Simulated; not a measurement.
**C3H8BN: one molecule under many settings**

Aim: run C3H8BN under a spread of inputs, and see what each costs and gives.

Program: an electronic-structure code, Gaussian basis. Level of theory: the settings change from run to run. These are calculated values, not measurements.

## Step 1: The molecule

The structure was relaxed beforehand with PBE0-D4 in a triple-zeta def2 set.

SMILES `C=CB(C)N`, 13 atoms, charge 0, spin multiplicity 1.

Atoms are counted from 1 here; the program's logs count them from 0.

Bond lengths: C1–C2 1.332 Å, C1–H6 1.086 Å, C1–H7 1.087 Å, C2–B3 1.563 Å, C2–H8 1.092 Å, B3–C4 1.576 Å, B3–N5 1.399 Å, C4–H9 1.093 Å, C4–H10 1.095 Å, C4–H11 1.095 Å, N5–H12 1.005 Å, N5–H13 1.006 Å. Angles: C2–C1–H6 122.7°, C2–C1–H7 121.3°, H6–C1–H7 116.0°, C1–C2–B3 124.0°, C1–C2–H8 116.9°, B3–C2–H8 119.1°, C2–B3–C4 122.3°, C2–B3–N5 117.7°, C4–B3–N5 120.0°, B3–C4–H9 113.3°, B3–C4–H10 111.1°, B3–C4–H11 110.9°, H9–C4–H10 107.6°, H9–C4–H11 107.5°, H10–C4–H11 106.1°, B3–N5–H12 123.2°, B3–N5–H13 123.1°, H12–N5–H13 113.7°.

## Step 2: LC-wPBE/ANO-RCC-VTZP

Set apart from the defaults: multiplicity 3, restricted open-shell orbitals.

The input, in.yaml:

```yaml
crystal:
  periodic: [false, false, false]
  atoms:
    - {symbol: C, position_ang: [-2.032450, 0.284437, 0.252529]}
    - {symbol: C, position_ang: [-1.003081, 0.492821, -0.566962]}
    - {symbol: B, position_ang: [0.461353, 0.037700, -0.265172]}
    - {symbol: C, position_ang: [0.852963, -0.714629, 1.063606]}
    - {symbol: N, position_ang: [1.440580, 0.321510, -1.223252]}
    - {symbol: H, position_ang: [-3.042480, 0.609850, 0.020335]}
    - {symbol: H, position_ang: [-1.903317, -0.227918, 1.202077]}
    - {symbol: H, position_ang: [-1.214988, 1.015208, -1.502190]}
    - {symbol: H, position_ang: [1.913097, -0.975917, 1.116763]}
    - {symbol: H, position_ang: [0.278529, -1.639736, 1.175879]}
    - {symbol: H, position_ang: [0.619504, -0.104323, 1.942101]}
    - {symbol: H, position_ang: [2.407078, 0.066972, -1.114356]}
    - {symbol: H, position_ang: [1.243513, 0.799227, -2.086358]}
basis:
  gaussian: {orbitals: ANO-RCC-VTZP}
magnetization: {spin_polarized: false, initial_magnetization: 2}
hamiltonian: {xc: {name: LC-wPBE}}
output: {forces: true}
```

The run is started by

```console
dft run in.yaml --threads 4 --pin off --events-out ev --progress --plain --max-ram 10444MiB
```

The program printed (excerpt; [...] marks lines left out):

```text
Functional definition: LC-wPBE
  name "LC-wPBE"
  cite "Vydrov & Scuseria, J. Chem. Phys. 125, 234109 (2006) doi:10.1063/1.2409292"
  cite "Heyd & Scuseria, J. Chem. Phys. 120, 7274 (2004) doi:10.1063/1.1668634"
  cite "Ernzerhof & Perdew, J. Chem. Phys. 109, 3313 (1998) doi:10.1063/1.476928"
  cite "Perdew, Burke & Ernzerhof, Phys. Rev. Lett. 77, 3865 (1996) doi:10.1103/PhysRevLett.77.3865"
  parent pbe
[...]
1606 factors; their error is unknown
659 factors; integrals over basis functions are off by at most 1.9e-5 eV
[...]
mean field -5405.87922724 eV, -198.6623973646 hartree, gradient 4.0e-5 eV, S^2 2.000000; 0 other end points of the search recorded, 0 dependent functions left out
[...]
reference -5405.87922725 eV, -198.6623973650 hartree; 20, 18 occupied and 242, 244 virtual orbitals, 1606 factors
Total energy: -5405.87922725 eV, -198.6623973650 hartree
Relativity: scalar
Atom 0 at    -2.032450     0.284437     0.252529 Å, force    -7.406278    -1.403643     5.714163 eV/Å
Atom 1 at    -1.003081     0.492821    -0.566962 Å, force     7.796435     1.118579    -5.311871 eV/Å
Atom 2 at     0.461353     0.037700    -0.265172 Å, force    -0.842464     0.293047    -0.230205 eV/Å
Atom 3 at     0.852963    -0.714629     1.063606 Å, force    -0.052894    -0.040467     0.102495 eV/Å
Atom 4 at     1.440580     0.321510    -1.223252 Å, force     0.445951     0.102071    -0.383191 eV/Å
Atom 5 at    -3.042480     0.609850     0.020335 Å, force     0.122900    -0.089932     0.124253 eV/Å
Atom 6 at    -1.903317    -0.227918     1.202077 Å, force    -0.117073     0.094615    -0.133729 eV/Å
Atom 7 at    -1.214988     1.015208    -1.502190 Å, force     0.174985    -0.090342     0.105663 eV/Å
Atom 8 at     1.913097    -0.975917     1.116763 Å, force    -0.099902     0.031365    -0.020046 eV/Å
Atom 9 at     0.278529    -1.639736     1.175879 Å, force     0.030452     0.050782     0.003780 eV/Å
Atom 10 at     0.619504    -0.104323     1.942101 Å, force     0.006034    -0.041941    -0.043551 eV/Å
Atom 11 at     2.407078     0.066972    -1.114356 Å, force    -0.078376     0.019074    -0.005421 eV/Å
Atom 12 at     1.243513     0.799227    -2.086358 Å, force     0.020229    -0.043208     0.077660 eV/Å
Dipole moment:     0.078640     0.083535    -0.196172 e Å
```

It took 17 s on 4 threads of Arm Neoverse V1, shared host; peak memory 1.1 GiB.

Largest force 9.500 eV/Å, dipole 1.09 D.

## Step 3: wB97X/cc-pVTZ-DK

Options: multiplicity 3, atoms shaken by 0.15 Å, high accuracy.

The input, in.yaml:

```yaml
crystal:
  periodic: [false, false, false]
  atoms:
    - {symbol: C, position_ang: [-1.973952, 0.400015, 0.565847]}
    - {symbol: C, position_ang: [-0.781773, 0.423077, -0.571888]}
    - {symbol: B, position_ang: [0.377082, -0.004547, -0.230254]}
    - {symbol: C, position_ang: [0.897014, -0.916625, 1.019737]}
    - {symbol: N, position_ang: [1.429693, 0.322681, -1.064456]}
    - {symbol: H, position_ang: [-2.876850, 0.759849, -0.156703]}
    - {symbol: H, position_ang: [-1.865151, -0.139421, 1.423074]}
    - {symbol: H, position_ang: [-1.217840, 0.979633, -1.360207]}
    - {symbol: H, position_ang: [1.781410, -0.851884, 1.247958]}
    - {symbol: H, position_ang: [0.209792, -1.670916, 1.072900]}
    - {symbol: H, position_ang: [0.787340, -0.109338, 2.099589]}
    - {symbol: H, position_ang: [2.406328, -0.012752, -0.880726]}
    - {symbol: H, position_ang: [1.391179, 0.683615, -2.039513]}
basis:
  gaussian: {orbitals: cc-pVTZ-DK}
magnetization: {spin_polarized: true, initial_magnetization: 2}
hamiltonian: {xc: {name: wB97X}}
accuracy: high
```

Same command.

The program printed (excerpt; [...] marks lines left out):

```text
Functional definition: wB97X
  name "wB97X"
  cite "Chai & Head-Gordon, J. Chem. Phys. 128, 084106 (2008) doi:10.1063/1.2834918"
  cite "Becke, J. Chem. Phys. 107, 8554 (1997) doi:10.1063/1.475007"
[...]
  # The coefficients of nought are those of the uniform gas.
[...]
      + exact_x_lr(omega)
[...]
      + integral(e_c_pw_opposite_spin*poly(b97_u_opposite, 1, cos1, cos2, cos3, cos4))
4740 factors; integrals over basis functions are off by at most 1.6e-8 eV
522 factors; integrals over basis functions are off by at most 2.3e-9 eV
[...]
mean field -5403.60197406 eV, -198.5787098536 hartree, gradient 7.4e-8 eV, S^2 2.011805; 0 other end points of the search recorded, 0 dependent functions left out
reference -5403.60197051 eV, -198.5787097232 hartree; 20, 18 occupied and 242, 244 virtual orbitals, 4740 factors
Total energy: -5403.60197051 eV, -198.5787097232 hartree
Relativity: scalar
```

Wall time 65 s (4 threads of Arm Neoverse V1, shared host); peak memory 3 GiB.

⟨S²⟩ 2.012.

## Step 4: B3LYP5/def2-SVPD

The input, in.yaml:

```yaml
crystal:
  periodic: [false, false, false]
  atoms:
    - {symbol: C, position_ang: [-2.032450, 0.284437, 0.252529]}
    - {symbol: C, position_ang: [-1.003081, 0.492821, -0.566962]}
    - {symbol: B, position_ang: [0.461353, 0.037700, -0.265172]}
    - {symbol: C, position_ang: [0.852963, -0.714629, 1.063606]}
    - {symbol: N, position_ang: [1.440580, 0.321510, -1.223252]}
    - {symbol: H, position_ang: [-3.042480, 0.609850, 0.020335]}
    - {symbol: H, position_ang: [-1.903317, -0.227918, 1.202077]}
    - {symbol: H, position_ang: [-1.214988, 1.015208, -1.502190]}
    - {symbol: H, position_ang: [1.913097, -0.975917, 1.116763]}
    - {symbol: H, position_ang: [0.278529, -1.639736, 1.175879]}
    - {symbol: H, position_ang: [0.619504, -0.104323, 1.942101]}
    - {symbol: H, position_ang: [2.407078, 0.066972, -1.114356]}
    - {symbol: H, position_ang: [1.243513, 0.799227, -2.086358]}
basis:
  gaussian: {orbitals: def2-SVPD}
hamiltonian: {xc: {name: B3LYP5}}
```

The command is unchanged.

The program printed (excerpt; [...] marks lines left out):

```text
Functional definition: B3LYP5
  name "B3LYP5"
  cite "Stephens, Devlin, Chabalowski & Frisch, J. Phys. Chem. 98, 11623 (1994) doi:10.1021/j100096a001"
  cite "Becke, Phys. Rev. A 38, 3098 (1988) doi:10.1103/PhysRevA.38.3098"
  cite "Lee, Yang & Parr, Phys. Rev. B 37, 785 (1988) doi:10.1103/PhysRevB.37.785"
  cite "Vosko, Wilk & Nusair, Can. J. Phys. 58, 1200 (1980) doi:10.1139/p80-159"
[...]
1353 factors; their error is unknown
[...]
mean field -5401.92012139 eV, -198.5169029083 hartree, gradient 4.7e-5 eV, S^2 0.000000; 0 other end points of the search recorded, 0 dependent functions left out
reference -5401.92039749 eV, -198.5169130547 hartree; 19, 19 occupied and 145, 145 virtual orbitals, 1353 factors
Total energy: -5401.92039749 eV, -198.5169130547 hartree
```

Run time: 1.9 s. Hardware: 4 threads of Arm Neoverse V1, shared host.

## Step 5: wB97X-V/def2-TZVPP

Edit in.yaml of step 4 so:

```diff
@@ -17,3 +17,4 @@
 basis:
-  gaussian: {orbitals: def2-SVPD}
-hamiltonian: {xc: {name: B3LYP5}}
+  gaussian: {orbitals: def2-TZVPP}
+hamiltonian: {xc: {name: wB97X-V}}
+output: {forces: true}
```

The command is unchanged.

The program printed (excerpt; [...] marks lines left out):

```text
Functional definition: wB97X-V
  name "wB97X-V"
  cite "Mardirossian & Head-Gordon, Phys. Chem. Chem. Phys. 16, 9904 (2014) doi:10.1039/C3CP54374A"
  cite "Becke, J. Chem. Phys. 107, 8554 (1997) doi:10.1063/1.475007"
  cite "Vydrov & Van Voorhis, J. Chem. Phys. 133, 244103 (2010) doi:10.1063/1.3521275"
[...]
      + integral(e_c_pw_opposite_spin*poly(b97_u_opposite, cos0, cos1)) + vv10(b, c)
1336 factors; their error is unknown
361 factors; integrals over basis functions are off by at most 1.0e-5 eV
[...]
mean field -5409.45575931 eV, -198.7938324938 hartree, gradient 5.7e-5 eV, S^2 0.000000; 0 other end points of the search recorded, 0 dependent functions left out
[...]
reference -5409.45575721 eV, -198.7938324166 hartree; 19, 19 occupied and 248, 248 virtual orbitals, 1336 factors
Total energy: -5409.45575721 eV, -198.7938324166 hartree
[...]
Atom 3 at     0.852963    -0.714629     1.063606 Å, force     0.032274    -0.079918     0.146814 eV/Å
Atom 4 at     1.440580     0.321510    -1.223252 Å, force     0.154072     0.039953    -0.143804 eV/Å
Atom 5 at    -3.042480     0.609850     0.020335 Å, force    -0.018643     0.012282    -0.013385 eV/Å
Atom 6 at    -1.903317    -0.227918     1.202077 Å, force     0.008103    -0.014856     0.025050 eV/Å
Atom 7 at    -1.214988     1.015208    -1.502190 Å, force    -0.011913     0.010286    -0.018933 eV/Å
Atom 8 at     1.913097    -0.975917     1.116763 Å, force     0.029768    -0.006148    -0.002773 eV/Å
Atom 9 at     0.278529    -1.639736     1.175879 Å, force    -0.013723    -0.021035    -0.005230 eV/Å
Atom 10 at     0.619504    -0.104323     1.942101 Å, force    -0.007549     0.020225     0.014277 eV/Å
Atom 11 at     2.407078     0.066972    -1.114356 Å, force     0.032330    -0.008104     0.001473 eV/Å
Atom 12 at     1.243513     0.799227    -2.086358 Å, force    -0.004010     0.013533    -0.023089 eV/Å
Dipole moment:     0.176882     0.054102    -0.178053 e Å
```

It took 9.5 s on 4 threads of Arm Neoverse V1, shared host; peak memory 0.9 GiB.

Largest force 0.225 eV/Å, dipole 1.23 D.

## Step 6: wB97M-V/STO-3G

Options: density fitting with def2-universal-jkfit.

Edit in.yaml of step 5 so:

```diff
@@ -17,4 +17,4 @@
 basis:
-  gaussian: {orbitals: def2-TZVPP}
-hamiltonian: {xc: {name: wB97X-V}}
+  gaussian: {orbitals: STO-3G, fitting: {mean_field: def2-universal-jkfit}}
+hamiltonian: {xc: {name: wB97M-V}}
 output: {forces: true}
```

The command is unchanged.

The program printed (excerpt; [...] marks lines left out):

```text
Functional definition: wB97M-V
  name "wB97M-V"
  cite "Mardirossian & Head-Gordon, J. Chem. Phys. 144, 214110 (2016) doi:10.1063/1.4952647"
  cite "Becke, J. Chem. Phys. 107, 8554 (1997) doi:10.1063/1.475007"
  cite "Vydrov & Van Voorhis, J. Chem. Phys. 133, 244103 (2010) doi:10.1063/1.3521275"
  # Of w^i u^j: cxij and so on, Table III.
[...]
  gx(w, u) = 1 - cx + cx01*u + cx10*w
  gss(w, u) = css00 + css04*u^4 + css10*w + css20*w^2 + css43*w^4*u^3
  gos(w, u) = cos00 + cos10*w + (cos20 + cos21*u)*w^2 + (cos60 + cos61*u)*w^6
[...]
      + integral(e_c_pw_mod_opposite_spin*gos(b97_w_opposite, b97_u_opposite)) + vv10(b, c)
521 factors; integrals over basis functions are off by at most 4.4e-3 eV
521 factors; integrals over basis functions are off by at most 3.0e-7 eV
[...]
Atom 3 at     0.852963    -0.714629     1.063606 Å, force    -0.009998    -0.061815     0.133420 eV/Å
Atom 4 at     1.440580     0.321510    -1.223252 Å, force    -1.644278    -0.491406     1.637046 eV/Å
Atom 5 at    -3.042480     0.609850     0.020335 Å, force    -0.374385     0.097033    -0.036303 eV/Å
Atom 6 at    -1.903317    -0.227918     1.202077 Å, force    -0.027523    -0.152169     0.306998 eV/Å
Atom 7 at    -1.214988     1.015208    -1.502190 Å, force    -0.012498     0.123035    -0.240218 eV/Å
Atom 8 at     1.913097    -0.975917     1.116763 Å, force     0.097412    -0.011204    -0.022857 eV/Å
Atom 9 at     0.278529    -1.639736     1.175879 Å, force    -0.044666    -0.091042    -0.020135 eV/Å
Atom 10 at     0.619504    -0.104323     1.942101 Å, force    -0.008972     0.078501     0.066165 eV/Å
Atom 11 at     2.407078     0.066972    -1.114356 Å, force     1.591473    -0.384838     0.110712 eV/Å
Atom 12 at     1.243513     0.799227    -2.086358 Å, force    -0.250076     0.758896    -1.394976 eV/Å
Dipole moment:     0.253012     0.070822    -0.242062 e Å
```

Run time: 2.5 s. Hardware: 4 threads of Arm Neoverse V1, shared host.

Largest force 2.372 eV/Å, dipole 1.72 D.

## Step 7: SVWN5/def2-TZVPP

Set apart from the defaults: multiplicity 3.

Edit in.yaml of step 6 so:

```diff
@@ -17,4 +17,4 @@
 basis:
-  gaussian: {orbitals: STO-3G, fitting: {mean_field: def2-universal-jkfit}}
-hamiltonian: {xc: {name: wB97M-V}}
-output: {forces: true}
+  gaussian: {orbitals: def2-TZVPP}
+magnetization: {spin_polarized: true, initial_magnetization: 2}
+hamiltonian: {xc: {name: SVWN5}}
```

Launched as before.

The program printed:

```text
Functional definition: SVWN5
  name "SVWN5"
  cite "Dirac, Proc. Camb. Phil. Soc. 26, 376 (1930) doi:10.1017/S0305004100016108"
  cite "Slater, Phys. Rev. 81, 385 (1951) doi:10.1103/PhysRev.81.385"
  cite "Vosko, Wilk & Nusair, Can. J. Phys. 58, 1200 (1980) doi:10.1139/p80-159"
  exchange = slater_x
  correlation = vwn5_c
1336 factors; their error is unknown
mean field evaluation 1: about -5334.5317 eV, gradient 6.9e1 eV
mean field evaluation 2: about -5289.3870 eV, gradient 1.1e2 eV
mean field evaluation 4: about -5350.9010 eV, gradient 3.2e1 eV
mean field evaluation 8: about -5356.3276 eV, gradient 5.7e-1 eV
mean field evaluation 16: about -5356.3122 eV, gradient 7.5e-3 eV
mean field evaluation 32: about -5355.2690 eV, gradient 2.9e0 eV
mean field -5356.31219028 eV, -196.8408423541 hartree, gradient 5.6e-5 eV, S^2 2.003532; 4 other end points of the search recorded, 0 dependent functions left out
reference -5356.31223242 eV, -196.8408439025 hartree; 20, 18 occupied and 247, 249 virtual orbitals, 1336 factors
Total energy: -5356.31223242 eV, -196.8408439025 hartree
```

Wall time 3.3 s (4 threads of Arm Neoverse V1, shared host).

⟨S²⟩ 2.004.

## Step 8: revPBE/cc-pVDZ

This run has charge -1, multiplicity 2, D4 dispersion, relativity set to scalar, high accuracy, the search for lower states set to off.

Edit in.yaml of step 7 so:

```diff
@@ -17,4 +17,7 @@
 basis:
-  gaussian: {orbitals: def2-TZVPP}
-magnetization: {spin_polarized: true, initial_magnetization: 2}
-hamiltonian: {xc: {name: SVWN5}}
+  gaussian: {orbitals: cc-pVDZ}
+total_charge: -1
+magnetization: {spin_polarized: true, initial_magnetization: 1}
+hamiltonian: {xc: {name: revPBE}, dispersion: d4, pseudopotentials: {relativity: scalar}}
+accuracy: high
+scf: {lower_state_search: off}
```

Launched as before.

The program printed (excerpt; [...] marks lines left out):

```text
Functional definition: revPBE
  name "revPBE"
  cite "Zhang & Yang, Phys. Rev. Lett. 80, 890 (1998) doi:10.1103/PhysRevLett.80.890"
  cite "Perdew, Burke & Ernzerhof, Phys. Rev. Lett. 77, 3865 (1996) doi:10.1103/PhysRevLett.77.3865"
[...]
2700 factors; integrals over basis functions are off by at most 3.5e-9 eV
[...]
mean field -5407.67712990 eV, -198.7284690685 hartree, gradient 5.8e-8 eV, S^2 0.752742; 0 other end points of the search recorded, 0 dependent functions left out
reference -5407.67713454 eV, -198.7284692392 hartree; 20, 19 occupied and 90, 91 virtual orbitals, 2700 factors
Total energy: -5408.59276384 eV, -198.7621179952 hartree
Relativity: scalar
Checks for a lower state left out: stability, starts, cluster_reference, orbital_swaps, neighbouring_geometries, increment
```

It took 3.2 s on 4 threads of Arm Neoverse V1, shared host.

⟨S²⟩ 0.753.

## Step 9: r2SCAN0/def2-mTZVPP

This run has multiplicity 3, a grid of angular degree 47, relativity set to none.

Edit in.yaml of step 8 so:

```diff
@@ -17,7 +17,5 @@
 basis:
-  gaussian: {orbitals: cc-pVDZ}
-total_charge: -1
-magnetization: {spin_polarized: true, initial_magnetization: 1}
-hamiltonian: {xc: {name: revPBE}, dispersion: d4, pseudopotentials: {relativity: scalar}}
-accuracy: high
-scf: {lower_state_search: off}
+  gaussian: {orbitals: def2-mTZVPP, final_grid: {core_spheres: 20, valence_spheres: 16, degree: 47}}
+magnetization: {spin_polarized: true, initial_magnetization: 2}
+hamiltonian: {xc: {name: r2SCAN0}, pseudopotentials: {relativity: none}}
+output: {forces: true}
```

The command is unchanged.

The program printed (excerpt; [...] marks lines left out):

```text
Functional definition: r2SCAN0
  name "r2SCAN0"
  cite "Bursch, Neugebauer, Ehlert & Grimme, J. Chem. Phys. 156, 134105 (2022) doi:10.1063/5.0086040"
  cite "Furness, Kaplan, Ning, Perdew & Sun, J. Phys. Chem. Lett. 11, 8208 (2020) doi:10.1021/acs.jpclett.0c02405"
  cite "Furness, Kaplan, Ning, Perdew & Sun, J. Phys. Chem. Lett. 11, 9248 (2020) doi:10.1021/acs.jpclett.0c03077"
  parent r2scan
[...]
1300 factors; integrals over basis functions are off by at most 1.3e-3 eV
[...]
mean field -5403.14664055 eV, -198.5619766559 hartree, gradient 4.5e-5 eV, S^2 2.011999; 0 other end points of the search recorded, 0 dependent functions left out
[...]
reference -5403.14665036 eV, -198.5619770166 hartree; 20, 18 occupied and 120, 122 virtual orbitals, 1300 factors
Total energy: -5403.14665036 eV, -198.5619770166 hartree
[...]
Atom 3 at     0.852963    -0.714629     1.063606 Å, force    -0.066020    -0.014623     0.056075 eV/Å
Atom 4 at     1.440580     0.321510    -1.223252 Å, force     0.500279     0.124396    -0.448492 eV/Å
Atom 5 at    -3.042480     0.609850     0.020335 Å, force     0.168585    -0.110288     0.146256 eV/Å
Atom 6 at    -1.903317    -0.227918     1.202077 Å, force    -0.120873     0.116504    -0.175109 eV/Å
Atom 7 at    -1.214988     1.015208    -1.502190 Å, force     0.178942    -0.097880     0.118042 eV/Å
Atom 8 at     1.913097    -0.975917     1.116763 Å, force    -0.126684     0.030691    -0.006773 eV/Å
Atom 9 at     0.278529    -1.639736     1.175879 Å, force     0.053829     0.062667     0.023964 eV/Å
Atom 10 at     0.619504    -0.104323     1.942101 Å, force     0.020112    -0.071641    -0.043246 eV/Å
Atom 11 at     2.407078     0.066972    -1.114356 Å, force    -0.170366     0.055761    -0.040555 eV/Å
Atom 12 at     1.243513     0.799227    -2.086358 Å, force     0.061783    -0.091228     0.155626 eV/Å
Dipole moment:     0.109616     0.084958    -0.211535 e Å
```

Run time: 6.5 s. Hardware: 4 threads of Arm Neoverse V1, shared host.

Largest force 9.342 eV/Å, dipole 1.21 D, ⟨S²⟩ 2.012.

## Step 10: SPW92/STO-3G

This run has the search for lower states set to light.

Edit in.yaml of step 9 so:

```diff
@@ -17,5 +17,4 @@
 basis:
-  gaussian: {orbitals: def2-mTZVPP, final_grid: {core_spheres: 20, valence_spheres: 16, degree: 47}}
-magnetization: {spin_polarized: true, initial_magnetization: 2}
-hamiltonian: {xc: {name: r2SCAN0}, pseudopotentials: {relativity: none}}
-output: {forces: true}
+  gaussian: {orbitals: STO-3G}
+hamiltonian: {xc: {name: SPW92}}
+scf: {lower_state_search: light}
```

Launched as before.

The program printed:

```text
Functional definition: SPW92
  name "SPW92"
  cite "Dirac, Proc. Camb. Phil. Soc. 26, 376 (1930) doi:10.1017/S0305004100016108"
  cite "Slater, Phys. Rev. 81, 385 (1951) doi:10.1103/PhysRev.81.385"
  cite "Perdew & Wang, Phys. Rev. B 45, 13244 (1992) doi:10.1103/PhysRevB.45.13244"
  exchange = slater_x
  correlation = pw_c
450 factors; integrals over basis functions are off by at most 9.9e-5 eV
mean field evaluation 1: about -5290.3633 eV, gradient 1.4e1 eV
mean field evaluation 2: about -5289.6212 eV, gradient 2.1e1 eV
mean field evaluation 4: about -5290.8745 eV, gradient 1.6e0 eV
mean field evaluation 8: about -5290.7259 eV, gradient 4.9e-2 eV
mean field -5290.72593874 eV, -194.4305920657 hartree, gradient 7.6e-5 eV, S^2 0.000000; 0 other end points of the search recorded, 0 dependent functions left out
reference -5290.72596374 eV, -194.4305929847 hartree; 19, 19 occupied and 14, 14 virtual orbitals, 450 factors
Total energy: -5290.72596374 eV, -194.4305929847 hartree
```

Wall time 0.3 s (4 threads of Arm Neoverse V1, shared host).

## Step 11: All runs side by side

```
               level  charge  multiplicity  geometry  functions  energy (eV)   time
LC-wPBE/ANO-RCC-VTZP       0             3   relaxed        262    -5405.879   17 s
    wB97X/cc-pVTZ-DK       0             3    shaken        262    -5403.602   65 s
    B3LYP5/def2-SVPD       0             1   relaxed        164    -5401.920  1.9 s
  wB97X-V/def2-TZVPP       0             1   relaxed        267    -5409.456  9.5 s
      wB97M-V/STO-3G       0             1   relaxed         33    -5340.899  2.5 s
    SVWN5/def2-TZVPP       0             3   relaxed        267    -5356.312  3.3 s
      revPBE/cc-pVDZ      -1             2   relaxed        110    -5408.593  3.2 s
 r2SCAN0/def2-mTZVPP       0             3   relaxed        140    -5403.147  6.5 s
        SPW92/STO-3G       0             1   relaxed         33    -5290.726  0.3 s
```

## Step 12: Outcome

| quantity | value |
| --- | --- |
| runs | 9 |
| quickest | SPW92/STO-3G, 0.3 s |
| slowest | wB97X/cc-pVTZ-DK, 65 s |
| spread of total energies, same state and geometry | 118.7 eV |
| dipole, same state and geometry | 1.23 to 1.72 D |

What this shows: wB97X/cc-pVTZ-DK took 217 times as long as SPW92/STO-3G. The jobs differ in tasks and options as well as level. The totals spread over 119 eV; they can't be compared across methods or bases. At the PBE0-D4/def2-TZVP geometry and in the same state, the sound runs without point charges leave forces up to 2.37 eV/Å (wB97M-V/STO-3G).
